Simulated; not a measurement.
# C₃H₁₁AlOS: single points with varied inputs, part 2 of 2

Gaussian basis; the settings change from run to run. The steps go on from the part before.

## 9. B2GP-PLYP/cc-pVTZ

This run has high accuracy.

Input file in.yaml:

```yaml
crystal:
  periodic: [false, false, false]
  atoms:
    - {symbol: C, position_ang: [1.406715, 2.019711, 0.376313]}
    - {symbol: O, position_ang: [1.060094, 1.010893, -0.513384]}
    - {symbol: Al, position_ang: [0.162487, -0.436409, -0.293882]}
    - {symbol: C, position_ang: [-0.170344, -1.032643, 1.549770]}
    - {symbol: C, position_ang: [0.171762, -1.668392, -1.810852]}
    - {symbol: S, position_ang: [-2.141261, 0.748837, -0.771685]}
    - {symbol: H, position_ang: [1.244012, 1.741384, 1.428254]}
    - {symbol: H, position_ang: [0.829520, 2.936253, 0.183953]}
    - {symbol: H, position_ang: [2.466517, 2.280348, 0.267973]}
    - {symbol: H, position_ang: [-0.432029, -0.214284, 2.228492]}
    - {symbol: H, position_ang: [-0.976371, -1.772401, 1.600871]}
    - {symbol: H, position_ang: [0.720424, -1.514146, 1.968808]}
    - {symbol: H, position_ang: [0.186403, -1.134891, -2.765615]}
    - {symbol: H, position_ang: [1.059140, -2.310198, -1.789155]}
    - {symbol: H, position_ang: [-0.697230, -2.334753, -1.813182]}
    - {symbol: H, position_ang: [-1.957510, 1.670324, 0.188226]}
    - {symbol: H, position_ang: [-2.951327, 0.009867, 0.005294]}
basis:
  gaussian: {orbitals: cc-pVTZ}
hamiltonian: {xc: {name: B2GP-PLYP}}
accuracy: high
output: {forces: true}
```

The run is started by

```bash
$ dft run in.yaml --threads 4 --pin off --events-out ev --progress --plain --max-ram 11315MiB
```

Standard output, cut to the lines that bear on the results:

```text
Functional definition: B2GP-PLYP
  name "B2GP-PLYP"
  cite "Karton, Tarnopolsky, Lamère, Schatz & Martin, J. Phys. Chem. A 112, 12868 (2008) doi:10.1021/jp801805p"
  cite "Becke, Phys. Rev. A 38, 3098 (1988) doi:10.1103/PhysRevA.38.3098"
  cite "Lee, Yang & Parr, Phys. Rev. B 37, 785 (1988) doi:10.1103/PhysRevB.37.785"
[...]
6294 factors; integrals over basis functions are off by at most 8.3e-8 eV
[...]
mean field -22748.17887460 eV, -835.9801543722 hartree, gradient 2.1e-8 eV, S^2 0.000000; 0 other end points of the search recorded, 0 dependent functions left out
14 core orbitals not correlated: weight in the atoms' cores, before any rotation towards them, 1.000 or more for the frozen orbitals, at most 0.000 for the correlated occupied ones
reference -22748.17890077 eV, -835.9801553339 hartree; 19, 19 occupied and 309, 309 virtual orbitals, 6294 factors
[...]
Atom 7 at     0.829520     2.936253     0.183953 Å, force     0.095988    -0.152931     0.035517 eV/Å
Atom 8 at     2.466517     2.280348     0.267973 Å, force    -0.183208    -0.041572     0.022150 eV/Å
Atom 9 at    -0.432029    -0.214284     2.228492 Å, force     0.030472    -0.117943    -0.078241 eV/Å
Atom 10 at    -0.976371    -1.772401     1.600871 Å, force     0.103676     0.095228     0.013015 eV/Å
Atom 11 at     0.720424    -1.514146     1.968808 Å, force    -0.124158     0.058863    -0.041378 eV/Å
Atom 12 at     0.186403    -1.134891    -2.765615 Å, force    -0.004147    -0.085954     0.121500 eV/Å
Atom 13 at     1.059140    -2.310198    -1.789155 Å, force    -0.121883     0.076886    -0.018955 eV/Å
Atom 14 at    -0.697230    -2.334753    -1.813182 Å, force     0.116242     0.078236    -0.016847 eV/Å
Atom 15 at    -1.957510     1.670324     0.188226 Å, force    -0.017052    -0.061721    -0.096000 eV/Å
Atom 16 at    -2.951327     0.009867     0.005294 Å, force     0.050216     0.058898    -0.084167 eV/Å
Dipole moment:    -0.604950     0.216554     0.268590 e Å
```

Run time: 1.9 min. Hardware: 4 threads of Arm Neoverse V2, shared host; peak memory 4.1 GiB.

Largest force 0.473 eV/Å, dipole 3.35 D.

## 10. PBEsol/cc-pVTZ

Options: D3(BJ) dispersion, high accuracy.

in.yaml, as its differences from that of step 9:

```diff
@@ -22,3 +22,3 @@
   gaussian: {orbitals: cc-pVTZ}
-hamiltonian: {xc: {name: B2GP-PLYP}}
+hamiltonian: {xc: {name: PBEsol}, dispersion: d3bj}
 accuracy: high
```

Same command.

Standard output, cut to the lines that bear on the results:

```text
Functional definition: PBEsol
  name "PBEsol"
  cite "Perdew et al., Phys. Rev. Lett. 100, 136406 (2008) doi:10.1103/PhysRevLett.100.136406"
  cite "Perdew, Burke & Ernzerhof, Phys. Rev. Lett. 77, 3865 (1996) doi:10.1103/PhysRevLett.77.3865"
  parent pbesol
[...]
6294 factors; integrals over basis functions are off by at most 8.3e-8 eV
[...]
mean field -22706.70849687 eV, -834.4561461002 hartree, gradient 5.3e-8 eV, S^2 0.000000; 0 other end points of the search recorded, 0 dependent functions left out
[...]
reference -22706.70850193 eV, -834.4561462862 hartree; 33, 33 occupied and 309, 309 virtual orbitals, 6294 factors
Total energy: -22706.88376330 eV, -834.4625870228 hartree
Atom 0 at     1.406715     2.019711     0.376313 Å, force    -0.055726    -0.100284    -0.070457 eV/Å
Atom 1 at     1.060094     1.010893    -0.513384 Å, force     0.155189     0.144153    -0.285285 eV/Å
[...]
Atom 7 at     0.829520     2.936253     0.183953 Å, force    -0.158095     0.292560    -0.042065 eV/Å
Atom 8 at     2.466517     2.280348     0.267973 Å, force     0.321594     0.097596    -0.020309 eV/Å
Atom 9 at    -0.432029    -0.214284     2.228492 Å, force    -0.066346     0.216539     0.184956 eV/Å
Atom 10 at    -0.976371    -1.772401     1.600871 Å, force    -0.208987    -0.190264     0.010629 eV/Å
Atom 11 at     0.720424    -1.514146     1.968808 Å, force     0.229803    -0.126006     0.106736 eV/Å
Atom 12 at     0.186403    -1.134891    -2.765615 Å, force     0.005297     0.137205    -0.252311 eV/Å
Atom 13 at     1.059140    -2.310198    -1.789155 Å, force     0.229386    -0.162572     0.009966 eV/Å
Atom 14 at    -0.697230    -2.334753    -1.813182 Å, force    -0.223853    -0.167987     0.003142 eV/Å
Atom 15 at    -1.957510     1.670324     0.188226 Å, force     0.045739     0.242420     0.303086 eV/Å
Atom 16 at    -2.951327     0.009867     0.005294 Å, force    -0.231901    -0.192412     0.253698 eV/Å
Dipole moment:    -0.592021     0.186469     0.258925 e Å
```

It took 33 s on 4 threads of Arm Neoverse V2, shared host; peak memory 3.7 GiB.

Largest force 0.601 eV/Å, dipole 3.23 D.

## 11. The runs in one table

```tsv
level	charge	multiplicity	geometry	functions	energy (eV)	time
B97/def2-TZVPP	0	1	relaxed	362	-22810.091	28 s
B2GP-PLYP/6-31G	-1	2	relaxed	84	-22744.108	8 s
wPBEh/ANO-RCC-VTZP	1	2	relaxed, point charge	342	-22794.402	3.6 min
HF/def2-TZVPP	0	3	relaxed	362	-22701.554	1.9 min
HF/aug-cc-pVTZ	0	1	relaxed	537	-22746.857	13 s
HF/cc-pVTZ	0	1	relaxed	342	-22707.404	6 s
r2SCAN/x2c-TZVPPall	0	1	shaken	362	-22805.902	8.5 s
B2GP-PLYP/cc-pVTZ	0	1	relaxed	342	-22760.042	1.9 min
PBEsol/cc-pVTZ	0	1	relaxed	342	-22706.884	33 s
```

## 12. Summary of results

What follows sums up all 2 parts.

```
                                         quantity                        value
                                             runs                            9
                                         quickest              HF/cc-pVTZ, 6 s
                                          slowest  wPBEh/ANO-RCC-VTZP, 3.6 min
spread of total energies, same state and geometry                     103.2 eV
                  dipole, same state and geometry               3.23 to 3.48 D
```

**Reading.** Run time spans a factor of 36, from HF/cc-pVTZ to wPBEh/ANO-RCC-VTZP. The jobs differ in tasks and options as well as level. The totals spread over 103 eV; they can't be compared across methods or bases. Some of these runs are scalar-relativistic and others not, which shifts the totals of all-electron atoms past neon by several eV an atom and more; core potentials, where a basis has them, take the core out of the total altogether. At the PBE0-D4/def2-TZVP geometry and in the same state, the sound runs without point charges leave forces up to 0.82 eV/Å (HF/aug-cc-pVTZ), against 15.0 eV/Å where the atoms were moved. At that geometry and state the dipole changes by 8 % between the lowest and highest value.
